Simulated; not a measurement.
# SiO2: tests of the settings, part 3 of 4

The task, for SiO2: relax the cell with several choices of dispersion correction.

DFT PBE, scalar-relativistic, plane waves, PAW for the base; runs at other levels say so in their headings and inputs. Earlier steps stand in the parts before. Steps at another level of theory say so in their titles or inputs.

**5. Relaxation, dispersion correction: D4**

Contents of input.yaml:

```yaml
crystal:
  lattice:
    - [3.9755720963, 2.29529762, 2.6165425814]
    - [-3.9755720963, 2.29529762, 2.6165425814]
    - [0.0, -4.59059524, 2.6165425814]
  atoms:
    - { symbol: Si, position: [0.71567092, 0.28432908, 0.5] }
    - { symbol: Si, position: [0.5, 0.71567092, 0.28432908] }
    - { symbol: Si, position: [0.28432908, 0.5, 0.71567092] }
    - { symbol: O, position: [0.30948823, 0.69051177, 0.5] }
    - { symbol: O, position: [0.5, 0.30948823, 0.69051177] }
    - { symbol: O, position: [0.69051177, 0.5, 0.30948823] }
    - { symbol: O, position: [0.0, 0.333518335, 0.666481665] }
    - { symbol: O, position: [0.666481665, 0.0, 0.333518335] }
    - { symbol: O, position: [0.333518335, 0.666481665, 0.0] }
basis:
  ecutwfc: 420
kpoints:
  mp_grid: { grid: [6, 6, 6] }
hamiltonian:
  xc: pbe
  dispersion: d4
scf:
  occupations: { method: gaussian, width: 0.02 }
output:
  forces: true
  stress: true
  eigenvalues: true
relax:
  adjacent_minimum: "off"
  f_tol: 0.01
  max_steps: 60
  cell: { stress_tol: 0.05 }
```

Run with:

```bash
dft run input.yaml --threads 2 --pin off --max-ram 5120MiB --backend cpu --events-out ev --progress --plain --runs-dir out
```

Standard output:

```text
Warning: RAYON_NUM_THREADS=2 ignored (pool sized by the plan → 2); use --threads N
[... 9 set-up lines as earlier in the session ...]
Crystal: 9 atoms, lattice volume = 143.258 Å³
Basis set: ecut = 420 eV, 2799 PW (Γ), exchange–correlation on 72×72×72 points (8 copies of the dense FFT grid, shifted against one another)
Bands: 33, of which v1, the nominal top of the filled ones, is band 24 counted from 1 (23 counted from 0)
[... 2 set-up lines as earlier in the session ...]
k-points: 32 of 216 (time reversal used)
[... 8 set-up lines as earlier in the session ...]
SCF iter   1: F=—  HF=-5323.203086 eV  |F-HF|=—  |Δ(HF+E_count)|=         —  Δρ=2.13e-3  dr2=5.25e-3  ethr=1.77e-3  ⟨swp⟩=8.0  Hψ=5832  notcnv=0  defer=3
preconditioner: auto → Resta (q_TF=auto, 2.274 Å⁻¹)  ε∞=2.7  [insulator: Δε(μ)=5.679 eV  Ē_g=16.591 eV  σ=0.020 eV  W_gap=1.00  n_scr=24 (ndim 8)  ℏωp=21.5 eV  f_vac=0.297  D(μ)=0.00/eV (n_scr^D=0)  ε∞_Penn≈2.7]
SCF iter   2: F=—  HF=-5323.203464 eV  |F-HF|=—  |Δ(HF+E_count)|=   3.78e-4  Δρ=8.49e-4  dr2=7.83e-4  ethr=1.09e-5  ⟨swp⟩=2.9  Hψ=2115  notcnv=0  defer=93
SCF iter   3: F=—  HF=-5323.203899 eV  |F-HF|=—  |Δ(HF+E_count)|=   4.36e-4  Δρ=3.36e-4  dr2=1.86e-4  ethr=1.63e-6  ⟨swp⟩=2.0  Hψ=1717  notcnv=0  defer=93
SCF iter   4: F=—  HF=-5323.204001 eV  |F-HF|=—  |Δ(HF+E_count)|=   1.02e-4  Δρ=8.38e-5  dr2=1.32e-5  ethr=3.89e-7  ⟨swp⟩=2.0  Hψ=1578  notcnv=0  defer=93
SCF iter   5: F=—  HF=-5323.203670 eV  |F-HF|=—  |Δ(HF+E_count)|=   3.31e-4  Δρ=5.27e-5  dr2=2.97e-6  ethr=2.74e-8  ⟨swp⟩=2.0  Hψ=1539  notcnv=0  defer=93
SCF iter   6: F=—  HF=-5323.203669 eV  |F-HF|=—  |Δ(HF+E_count)|=   1.02e-6  Δρ=1.23e-5  dr2=2.19e-7  ethr=6.18e-9  ⟨swp⟩=2.0  Hψ=1580  notcnv=0  defer=93
SCF iter   7: F=-5323.203669 eV  HF=-5323.203669 eV  |F-HF|=1.26e-8  |Δ(HF+E_count)|=   1.11e-7  Δρ=2.44e-6  dr2=1.24e-8  ethr=2.08e-10  ⟨swp⟩=10.9  Hψ=5045  notcnv=0
SCF 1 converged in 7 iterations: F = -5323.203669 eV  dr2 = 1.24e-8
relax step   1: F+E_penalty+E_count = -5323.20366879 eV  Δ(F+E_penalty+E_count) = +0.000e0 eV  max|allowed force component| = 4.209e-1 eV/Å  Δτ_max = 0.0000 Å  P = +2.749 GPa  Ω = 143.258 Å³  (7 SCF iters, dr2 threshold 1.00e-7 eV, accepted)
Crystal: 9 atoms, lattice volume = 144.116 Å³
[... 2 set-up lines as earlier in the session ...]
iter 1 solved again at ethr=8.34e-6 eV; its pass at ethr=3.10e-3 eV (dr2=4.00e-3 eV) is discarded
SCF iter   1: F=—  HF=-5323.220453 eV  |F-HF|=—  |Δ(HF+E_count)|=         —  Δρ=1.67e-3  dr2=3.61e-3  ethr=8.34e-6  ⟨swp⟩=3.0  Hψ=4777  notcnv=0  defer=1
preconditioner: auto → Resta (q_TF=auto, 2.272 Å⁻¹)  ε∞=2.7  [insulator: Δε(μ)=5.655 eV  Ē_g=16.531 eV  σ=0.020 eV  W_gap=1.00  n_scr=24 (ndim 8)  ℏωp=21.4 eV  f_vac=0.293  D(μ)=0.00/eV (n_scr^D=0)  ε∞_Penn≈2.7]
SCF iter   2: F=—  HF=-5323.219264 eV  |F-HF|=—  |Δ(HF+E_count)|=   1.19e-3  Δρ=5.02e-4  dr2=4.04e-4  ethr=7.51e-6  ⟨swp⟩=2.1  Hψ=1922  notcnv=0
SCF iter   3: F=—  HF=-5323.218782 eV  |F-HF|=—  |Δ(HF+E_count)|=   4.82e-4  Δρ=1.92e-4  dr2=8.36e-5  ethr=8.41e-7  ⟨swp⟩=3.0  Hψ=1716  notcnv=0
SCF iter   4: F=—  HF=-5323.218749 eV  |F-HF|=—  |Δ(HF+E_count)|=   3.26e-5  Δρ=4.22e-5  dr2=4.26e-6  ethr=1.74e-7  ⟨swp⟩=2.6  Hψ=1715  notcnv=0
SCF iter   5: F=-5323.218747 eV  HF=-5323.218747 eV  |F-HF|=3.12e-7  |Δ(HF+E_count)|=   2.06e-6  Δρ=1.48e-5  dr2=2.95e-7  ethr=1.87e-9  ⟨swp⟩=8.5  Hψ=5383  notcnv=0
SCF 2 converged in 5 iterations: F = -5323.218747 eV  dr2 = 2.95e-7
relax step   2: F+E_penalty+E_count = -5323.21874700 eV  Δ(F+E_penalty+E_count) = -1.508e-2 eV  max|allowed force component| = 2.825e-1 eV/Å  Δτ_max = 0.0038 Å  P = +1.506 GPa  Ω = 144.116 Å³  energy of the carried Pulay correction = -2.594e-3 eV  (5 SCF iters, dr2 threshold 9.00e-7 eV, accepted)
Crystal: 9 atoms, lattice volume = 144.964 Å³
Basis set: ecut = 420 eV, 2805 PW (Γ), exchange–correlation on 72×72×72 points (8 copies of the dense FFT grid, shifted against one another)
iter 1 solved again at ethr=1.60e-5 eV; its pass at ethr=3.10e-3 eV (dr2=7.69e-3 eV) is discarded
SCF iter   1: F=—  HF=-5323.230865 eV  |F-HF|=—  |Δ(HF+E_count)|=         —  Δρ=2.42e-3  dr2=7.38e-3  ethr=1.60e-5  ⟨swp⟩=4.2  Hψ=5231  notcnv=0
preconditioner: auto → Resta (q_TF=auto, 2.269 Å⁻¹)  ε∞=2.7  [insulator: Δε(μ)=5.577 eV  Ē_g=16.432 eV  σ=0.020 eV  W_gap=1.00  n_scr=24 (ndim 8)  ℏωp=21.4 eV  f_vac=0.293  D(μ)=0.00/eV (n_scr^D=0)  ε∞_Penn≈2.7]
SCF iter   2: F=—  HF=-5323.228356 eV  |F-HF|=—  |Δ(HF+E_count)|=   2.51e-3  Δρ=7.61e-4  dr2=9.71e-4  ethr=1.54e-5  ⟨swp⟩=2.4  Hψ=1938  notcnv=0  defer=1
SCF iter   3: F=—  HF=-5323.228013 eV  |F-HF|=—  |Δ(HF+E_count)|=   3.44e-4  Δρ=2.69e-4  dr2=1.39e-4  ethr=2.02e-6  ⟨swp⟩=2.1  Hψ=1486  notcnv=0
SCF iter   4: F=—  HF=-5323.227617 eV  |F-HF|=—  |Δ(HF+E_count)|=   3.96e-4  Δρ=6.82e-5  dr2=8.92e-6  ethr=2.89e-7  ⟨swp⟩=2.0  Hψ=1638  notcnv=0
SCF iter   5: F=-5323.227613 eV  HF=-5323.227613 eV  |F-HF|=3.87e-7  |Δ(HF+E_count)|=   3.87e-6  Δρ=1.37e-5  dr2=3.47e-7  ethr=1.87e-9  ⟨swp⟩=7.1  Hψ=5961  notcnv=0
SCF 3 converged in 5 iterations: F = -5323.227613 eV  dr2 = 3.47e-7
relax step   3: F+E_penalty+E_count = -5323.22761270 eV  Δ(F+E_penalty+E_count) = -8.866e-3 eV  max|allowed force component| = 7.383e-2 eV/Å  Δτ_max = 0.0096 Å  P = -0.129 GPa  Ω = 144.964 Å³  energy of the carried Pulay correction = -5.144e-3 eV  (5 SCF iters, dr2 threshold 9.00e-7 eV, accepted)
Crystal: 9 atoms, lattice volume = 144.153 Å³
iter 1 solved again at ethr=3.68e-6 eV; its pass at ethr=3.10e-3 eV (dr2=1.77e-3 eV) is discarded
SCF iter   1: F=—  HF=-5323.232576 eV  |F-HF|=—  |Δ(HF+E_count)|=         —  Δρ=1.11e-3  dr2=1.74e-3  ethr=3.68e-6  ⟨swp⟩=4.1  Hψ=5472  notcnv=0
preconditioner: auto → Resta (q_TF=auto, 2.271 Å⁻¹)  ε∞=2.7  [insulator: Δε(μ)=5.597 eV  Ē_g=16.475 eV  σ=0.020 eV  W_gap=1.00  n_scr=24 (ndim 8)  ℏωp=21.4 eV  f_vac=0.287  D(μ)=0.00/eV (n_scr^D=0)  ε∞_Penn≈2.7]
SCF iter   2: F=—  HF=-5323.232056 eV  |F-HF|=—  |Δ(HF+E_count)|=   5.20e-4  Δρ=5.55e-4  dr2=3.63e-4  ethr=3.62e-6  ⟨swp⟩=2.2  Hψ=1642  notcnv=0
SCF iter   3: F=—  HF=-5323.231935 eV  |F-HF|=—  |Δ(HF+E_count)|=   1.21e-4  Δρ=1.69e-4  dr2=4.44e-5  ethr=7.56e-7  ⟨swp⟩=2.3  Hψ=1623  notcnv=0
SCF iter   4: F=—  HF=-5323.231568 eV  |F-HF|=—  |Δ(HF+E_count)|=   3.67e-4  Δρ=4.33e-5  dr2=3.08e-6  ethr=9.24e-8  ⟨swp⟩=2.0  Hψ=1632  notcnv=0
SCF iter   5: F=-5323.231568 eV  HF=-5323.231568 eV  |F-HF|=5.00e-9  |Δ(HF+E_count)|=   3.77e-7  Δρ=1.10e-5  dr2=1.73e-7  ethr=7.10e-10  ⟨swp⟩=6.5  Hψ=5778  notcnv=0
SCF 4 converged in 5 iterations: F = -5323.231568 eV  dr2 = 1.73e-7
relax step   4: F+E_penalty+E_count = -5323.23156803 eV  Δ(F+E_penalty+E_count) = -3.955e-3 eV  max|allowed force component| = 1.384e-1 eV/Å  Δτ_max = 0.0097 Å  P = +0.083 GPa  Ω = 144.153 Å³  energy of the carried Pulay correction = -2.708e-3 eV  (5 SCF iters, dr2 threshold 3.41e-7 eV, accepted)
Crystal: 9 atoms, lattice volume = 143.894 Å³
iter 1 solved again at ethr=1.12e-6 eV; its pass at ethr=3.10e-3 eV (dr2=5.39e-4 eV) is discarded
SCF iter   1: F=—  HF=-5323.233550 eV  |F-HF|=—  |Δ(HF+E_count)|=         —  Δρ=7.60e-4  dr2=5.51e-4  ethr=1.12e-6  ⟨swp⟩=3.1  Hψ=5777  notcnv=0  defer=1
preconditioner: auto → Resta (q_TF=auto, 2.272 Å⁻¹)  ε∞=2.7  [insulator: Δε(μ)=5.586 eV  Ē_g=16.468 eV  σ=0.020 eV  W_gap=1.00  n_scr=24 (ndim 8)  ℏωp=21.4 eV  f_vac=0.287  D(μ)=0.00/eV (n_scr^D=0)  ε∞_Penn≈2.7]
SCF iter   2: F=—  HF=-5323.233123 eV  |F-HF|=—  |Δ(HF+E_count)|=   4.26e-4  Δρ=3.98e-4  dr2=1.40e-4  ethr=1.12e-6  ⟨swp⟩=2.0  Hψ=1629  notcnv=0
SCF iter   3: F=—  HF=-5323.233108 eV  |F-HF|=—  |Δ(HF+E_count)|=   1.54e-5  Δρ=1.21e-4  dr2=1.57e-5  ethr=2.93e-7  ⟨swp⟩=2.7  Hψ=1763  notcnv=0
SCF iter   4: F=—  HF=-5323.233105 eV  |F-HF|=—  |Δ(HF+E_count)|=   2.50e-6  Δρ=2.63e-5  dr2=1.14e-6  ethr=3.26e-8  ⟨swp⟩=2.0  Hψ=1701  notcnv=0
SCF iter   5: F=-5323.233106 eV  HF=-5323.233106 eV  |F-HF|=2.52e-8  |Δ(HF+E_count)|=   2.93e-7  Δρ=1.00e-5  dr2=1.33e-7  ethr=1.87e-9  ⟨swp⟩=6.8  Hψ=4974  notcnv=0
SCF 5 converged in 5 iterations: F = -5323.233106 eV  dr2 = 1.33e-7
relax step   5: F+E_penalty+E_count = -5323.23310562 eV  Δ(F+E_penalty+E_count) = -1.538e-3 eV  max|allowed force component| = 8.113e-3 eV/Å  Δτ_max = 0.0066 Å  P = +0.001 GPa  Ω = 143.894 Å³  energy of the carried Pulay correction = -1.927e-3 eV  (5 SCF iters, dr2 threshold 9.00e-7 eV, accepted)
Initial wavefunctions: pseudopotential atomic-orbital guess (no wavefunctions were taken with the density)
iter 1 solved again at ethr=3.87e-7 eV; its pass at ethr=3.10e-3 eV (dr2=1.86e-4 eV) is discarded
SCF iter   1: F=—  HF=-5323.235306 eV  |F-HF|=—  |Δ(HF+E_count)|=         —  Δρ=6.96e-5  dr2=6.06e-7  ethr=3.87e-7  ⟨swp⟩=3.6  Hψ=8613  notcnv=0
preconditioner: auto → Resta (q_TF=auto, 2.272 Å⁻¹)  ε∞=2.7  [insulator: Δε(μ)=5.584 eV  Ē_g=16.465 eV  σ=0.020 eV  W_gap=1.00  n_scr=24 (ndim 8)  ℏωp=21.4 eV  f_vac=0.287  D(μ)=0.00/eV (n_scr^D=0)  ε∞_Penn≈2.7]
SCF iter   2: F=—  HF=-5323.235181 eV  |F-HF|=—  |Δ(HF+E_count)|=   1.25e-4  Δρ=3.57e-5  dr2=1.76e-7  ethr=1.26e-9  ⟨swp⟩=3.1  Hψ=2114  notcnv=0
SCF iter   3: F=—  HF=-5323.235264 eV  |F-HF|=—  |Δ(HF+E_count)|=   8.36e-5  Δρ=2.76e-6  dr2=8.37e-9  ethr=3.67e-10  ⟨swp⟩=2.0  Hψ=1736  notcnv=0
SCF iter   4: F=—  HF=-5323.235264 eV  |F-HF|=—  |Δ(HF+E_count)|=   8.09e-8  Δρ=1.25e-6  dr2=1.73e-9  ethr=1.74e-11  ⟨swp⟩=2.0  Hψ=1760  notcnv=0
SCF iter   5: F=—  HF=-5323.235264 eV  |F-HF|=—  |Δ(HF+E_count)|=   4.10e-9  Δρ=3.61e-7  dr2=3.07e-10  ethr=3.61e-12  ⟨swp⟩=2.0  Hψ=1571  notcnv=0
SCF iter   6: F=-5323.235264 eV  HF=-5323.235264 eV  |F-HF|=1.64e-11  |Δ(HF+E_count)|=  4.69e-10  Δρ=2.16e-7  dr2=4.57e-11  ethr=1.00e-12  ⟨swp⟩=5.6  Hψ=3974  notcnv=0
SCF 6 converged in 6 iterations: F = -5323.235264 eV  dr2 = 4.57e-11
relax step   6: F+E_penalty+E_count = -5323.23526435 eV  Δ(F+E_penalty+E_count) = -2.159e-3 eV  max|allowed force component| = 8.411e-3 eV/Å  Δτ_max = 0.0000 Å  P = +0.029 GPa  Ω = 143.894 Å³  stress off target by 9.10e-2 GPa  SCF on the basis re-selected at this cell (its energy is not comparable with the rows above)  (6 SCF iters)
basis re-selected at this cell: Δ(F+E_penalty+E_count) = -2.159e-3 eV, ΔP = +0.028 GPa vs the last step (what re-selecting the basis moved, of the pressure what is left beyond the Pulay correction that the steps carried, after the strain that the cell walked since its last selection, with what the two solves' SCF thresholds leave and, on support functions, any second-order correction that the steps lacked; it is no measure of the basis error at this ecutwfc). This SCF's stress stands 9.10e-2 GPa from its target on what of the cell is left free (relax.cell.stress_tol is 5.00e-2 GPa) and its largest allowed force component is 8.41e-3 eV/Å (relax.f_tol is 1.00e-2 eV/Å): not within both, so this SCF does not close the relaxation
Crystal: 9 atoms, lattice volume = 143.922 Å³
iter 1 solved again at ethr=8.96e-9 eV; its pass at ethr=3.10e-3 eV (dr2=4.30e-6 eV) is discarded
SCF iter   1: F=—  HF=-5323.235517 eV  |F-HF|=—  |Δ(HF+E_count)|=         —  Δρ=6.95e-5  dr2=5.32e-6  ethr=8.96e-9  ⟨swp⟩=3.0  Hψ=4819  notcnv=0
preconditioner: auto → Resta (q_TF=auto, 2.272 Å⁻¹)  ε∞=2.7  [insulator: Δε(μ)=5.584 eV  Ē_g=16.464 eV  σ=0.020 eV  W_gap=1.00  n_scr=24 (ndim 8)  ℏωp=21.4 eV  f_vac=0.287  D(μ)=0.00/eV (n_scr^D=0)  ε∞_Penn≈2.7]
SCF iter   2: F=—  HF=-5323.235193 eV  |F-HF|=—  |Δ(HF+E_count)|=   3.25e-4  Δρ=2.88e-5  dr2=7.55e-7  ethr=8.96e-9  ⟨swp⟩=2.0  Hψ=1784  notcnv=0
SCF iter   3: F=—  HF=-5323.235193 eV  |F-HF|=—  |Δ(HF+E_count)|=   1.31e-7  Δρ=1.33e-5  dr2=2.07e-7  ethr=1.57e-9  ⟨swp⟩=2.0  Hψ=1799  notcnv=0
SCF iter   4: F=-5323.235193 eV  HF=-5323.235193 eV  |F-HF|=3.47e-9  |Δ(HF+E_count)|=   2.14e-8  Δρ=2.45e-6  dr2=7.54e-9  ethr=4.31e-11  ⟨swp⟩=4.9  Hψ=5682  notcnv=0
SCF 7 converged in 4 iterations: F = -5323.235193 eV  dr2 = 7.54e-9
relax step   7: F+E_penalty+E_count = -5323.23519272 eV  Δ(F+E_penalty+E_count) = +7.163e-5 eV  max|allowed force component| = 2.973e-4 eV/Å  Δτ_max = 0.0002 Å  P = +0.001 GPa  Ω = 143.922 Å³  energy of the carried Pulay correction = -8.546e-5 eV  (4 SCF iters, dr2 threshold 2.07e-8 eV, accepted)
iter 1 solved again at ethr=3.87e-7 eV; its pass at ethr=3.10e-3 eV (dr2=1.86e-4 eV) is discarded
SCF iter   1: F=—  HF=-5323.235581 eV  |F-HF|=—  |Δ(HF+E_count)|=         —  Δρ=5.42e-6  dr2=1.70e-8  ethr=3.87e-7  ⟨swp⟩=3.6  Hψ=8585  notcnv=0
eigensolver tolerance schedule: the retry pair's looser diagonalisation over-reported the residual by 10965.85 of it (diagonalisation noise at an unbounded share of the residual, at the tolerance the schedule requests for it); recorded, not acted on — ethr = c·dr2/N_el stays at c = 1.0e-1
preconditioner: auto → Resta (q_TF=auto, 2.272 Å⁻¹)  ε∞=2.7  [insulator: Δε(μ)=5.585 eV  Ē_g=16.464 eV  σ=0.020 eV  W_gap=1.00  n_scr=24 (ndim 8)  ℏωp=21.4 eV  f_vac=0.287  D(μ)=0.00/eV (n_scr^D=0)  ε∞_Penn≈2.7]
SCF iter   2: F=—  HF=-5323.235256 eV  |F-HF|=—  |Δ(HF+E_count)|=   3.25e-4  Δρ=3.32e-6  dr2=6.54e-9  ethr=3.53e-11  ⟨swp⟩=3.6  Hψ=2714  notcnv=0
SCF iter   3: F=—  HF=-5323.235256 eV  |F-HF|=—  |Δ(HF+E_count)|=  6.52e-10  Δρ=1.75e-6  dr2=1.44e-9  ethr=1.36e-11  ⟨swp⟩=2.7  Hψ=1822  notcnv=0
SCF iter   4: F=—  HF=-5323.235256 eV  |F-HF|=—  |Δ(HF+E_count)|=   1.73e-9  Δρ=3.47e-7  dr2=1.46e-10  ethr=3.00e-12  ⟨swp⟩=2.5  Hψ=1950  notcnv=0
SCF iter   5: F=-5323.235256 eV  HF=-5323.235256 eV  |F-HF|=1.82e-11  |Δ(HF+E_count)|=  1.27e-11  Δρ=3.63e-7  dr2=7.38e-11  ethr=1.00e-12  ⟨swp⟩=5.9  Hψ=3845  notcnv=0
SCF 8 converged in 5 iterations: F = -5323.235256 eV  dr2 = 7.38e-11
relax step   8: F+E_penalty+E_count = -5323.23525627 eV  Δ(F+E_penalty+E_count) = -6.355e-5 eV  max|allowed force component| = 2.800e-4 eV/Å  Δτ_max = 0.0000 Å  P = +0.002 GPa  Ω = 143.922 Å³  stress off target by 4.11e-3 GPa  SCF on the basis re-selected at this cell (its energy is not comparable with the rows above)  (5 SCF iters)
basis re-selected at this cell: Δ(F+E_penalty+E_count) = -6.355e-5 eV, ΔP = +0.000 GPa vs the last step (what re-selecting the basis moved, of the pressure what is left beyond the Pulay correction that the steps carried, after the strain that the cell walked since its last selection, with what the two solves' SCF thresholds leave and, on support functions, any second-order correction that the steps lacked; it is no measure of the basis error at this ecutwfc). This SCF's stress stands 4.11e-3 GPa from its target on what of the cell is left free (relax.cell.stress_tol is 5.00e-2 GPa) and its largest allowed force component is 2.80e-4 eV/Å (relax.f_tol is 1.00e-2 eV/Å): within both
SCF converged after 5 iterations
Free energy (F): -5323.235256 eV
Harris-Foulkes:  -5323.235256 eV  (|F-HF|=1.82e-11)
Internal energy: -5323.235256 eV  (E = F + TS)
E sigma→0 (E₀):  -5323.235256 eV
Fermi energy:    3.135457 eV
--- Per-component energies (eV) ---
  E_band       = -307.258688
  E_kinetic    = 1204.887160
  E_local      = -3799.822671  (includes V_loc(G=0)·N_el)
  E_nonlocal   = 359.903475
  E_hartree    = 1433.705309
  E_xc         = -612.371521
  E_vxc        = -710.702112  (∫ρ·V_xc dr)
  E_paw        = -2492.988202  (= ΣΔE_a)
  E_vpaw       = -228.950795  (= ΣTr[D̂ρ^β])
  E_aug_tail   = 0.015476  (compensation charges beyond the density's cutoff)
  E_ewald      = -1415.379941
  E_disp       = -1.184342  (pairwise vdW)
  E_smearing   = -0.000000  (= −TS)
  E_closure    = 0.000000  (closes the sum)
  Σ components = -5323.235256   (vs F -5323.235256, Δ=0.00e0)
--- Forces (eV/Å), atoms counted from 1 ---
  atom   1  Si     0.00017350     0.00000000     0.00000000
  atom   2  Si    -0.00008675     0.00015025    -0.00000000
  atom   3  Si    -0.00008675    -0.00015025     0.00000000
  atom   4  O     -0.00028001    -0.00000000     0.00000000
  atom   5  O      0.00014000    -0.00024249     0.00000000
  atom   6  O      0.00014000     0.00024249    -0.00000000
  atom   7  O     -0.00005559     0.00009628     0.00000000
  atom   8  O     -0.00005559    -0.00009628     0.00000000
  atom   9  O      0.00011118    -0.00000000    -0.00000000
  max |Σ_I F_I| component: 6.54e-17 eV/Å
--- Stress (GPa, compression-positive) ---
        0.000480      -0.000000      -0.000000
       -0.000000       0.000480      -0.000000
       -0.000000      -0.000000       0.004114
  P = ⅓ Tr σ = 0.0017 GPa (0.017 kbar)
--- Band table (eV; the first three rows and the last of 32) ---
  k-point 0: bands = ["-18.9414", "-17.4230", "-17.4230", "-16.9782", "-16.8406", "-16.8406", "-7.8777", "-7.8777", "-5.2592", "-4.5010", "-4.5010", "-4.1286", "-3.3892", "-2.2433", "-2.2433", "-1.4290", "-1.3652", "-1.3652", "-1.3383", "-0.5617", "-0.5617", "-0.0223", "-0.0223", "0.3429", "5.9280", "9.5011", "9.5270", "9.6601", "9.6601", "10.4892", "10.4892", "11.2226", "11.4065"]
  k-point 1: bands = ["-18.8945", "-17.6443", "-17.2712", "-16.9685", "-16.8716", "-16.8114", "-8.1456", "-7.4669", "-5.2538", "-4.6005", "-4.4576", "-4.1713", "-3.3739", "-2.2818", "-2.1673", "-1.5888", "-1.3792", "-1.3558", "-1.2732", "-0.6013", "-0.5426", "-0.2051", "0.0947", "0.2753", "6.1918", "9.2203", "9.4939", "9.7347", "9.9143", "10.4333", "10.7048", "11.1955", "11.3874"]
  k-point 2: bands = ["-18.7783", "-17.8855", "-17.1936", "-16.9373", "-16.8872", "-16.8087", "-8.2879", "-6.9827", "-5.2708", "-4.7531", "-4.4414", "-4.2647", "-3.3471", "-2.3093", "-2.0668", "-1.8475", "-1.3402", "-1.3053", "-1.2567", "-0.6484", "-0.5726", "-0.4146", "0.0851", "0.2447", "6.8678", "8.7290", "9.1613", "9.8859", "10.2665", "10.6190", "11.1208", "11.3320", "11.5294"]
  k-point 31: bands = ["-18.0725", "-18.0129", "-18.0129", "-16.9265", "-16.8268", "-16.8268", "-7.0500", "-6.2943", "-6.2943", "-5.1188", "-4.4404", "-4.4404", "-3.3364", "-2.4625", "-1.9707", "-1.9707", "-1.7043", "-0.8141", "-0.8141", "-0.7147", "-0.7147", "-0.6782", "-0.4575", "-0.4575", "9.0718", "9.4289", "9.6467", "9.6467", "10.4936", "10.4936", "11.0263", "11.1781", "12.2355"]
--- Relaxed structure (6 steps of the walk, 6 accepted, 2 SCFs on fresh bases) ---
  F+E_penalty+E_count = -5323.23525627 eV   max|allowed force component| = 2.800e-4 eV/Å   (the final SCF, on the basis selected at the relaxed cell)
  cell:  # Å, volume = 143.9224 Å³
    - [3.9709679596459226, 2.2926394204449525, 2.634784638445625]
    - [-3.9709679596459226, 2.2926394204449525, 2.634784638445625]
    - [-3.934925786441691e-19, -4.585278840889905, 2.634784638445625]
  atoms:
    - { symbol: Si, position: [0.7163670511013417, 0.2836329488986581, 0.4999999999999999] }
    - { symbol: Si, position: [0.4999999999999999, 0.7163670511013416, 0.2836329488986582] }
    - { symbol: Si, position: [0.28363294889865814, 0.4999999999999999, 0.7163670511013416] }
    - { symbol: O, position: [0.30667332490695304, 0.6933266750930467, 0.49999999999999994] }
    - { symbol: O, position: [0.4999999999999999, 0.3066733249069531, 0.6933266750930467] }
    - { symbol: O, position: [0.6933266750930467, 0.49999999999999983, 0.306673324906953] }
    - { symbol: O, position: [-5.551115123125783e-17, 0.3300819398297603, 0.6699180601702397] }
    - { symbol: O, position: [0.6699180601702397, -5.551115123125783e-17, 0.33008193982976036] }
    - { symbol: O, position: [0.3300819398297604, 0.6699180601702395, 0.0] }
```

Run time: 41 s. Hardware: 2 threads of Intel Xeon Platinum 8488C (Sapphire Rapids), shared host; peak memory 0.49 GiB.

The steps of the relaxation:

```csv
step,E - E(step 1) (eV/cell),largest force component (eV/Å),pressure (GPa),volume (Å³)
1,0.0000,0.4209,2.75,143.26
2,-0.0151,0.2824,1.51,144.12
3,-0.0239,0.0738,-0.13,144.96
4,-0.0279,0.1384,0.08,144.15
5,-0.0294,0.0081,0.00,143.89
6,-0.0316,0.0084,0.03,143.89
7,-0.0315,0.0003,0.00,143.92
8,-0.0316,0.0003,0.00,143.92
```

Step 1 is the start. Steps 6, 8 each repeat the geometry before them on a plane-wave basis chosen anew, so the energy can jump there without any move.

Lengths and angles in the start's conventional setting:

|  | before | after | change |
| --- | --- | --- | --- |
| a (Å) | 7.951 | 7.942 | -0.1 % |
| b (Å) | 7.951 | 7.942 | -0.1 % |
| c (Å) | 7.850 | 7.904 | +0.7 % |
| volume (Å³/atom) | 15.92 | 15.99 | +0.5 % |
| shortest distance (Å) | 1.608 | 1.620 | +0.7 % |
| space group (0.01 Å) | R32 | R32 | same |

The run keeps the 6 symmetry operations of the start, so it could not have lowered the symmetry.

Result: -591.4706 eV/atom at zero smearing, volume 15.99 Å³/atom and a gap of 5.59 eV on the mesh.

(Part 3 of 4 ends here.)
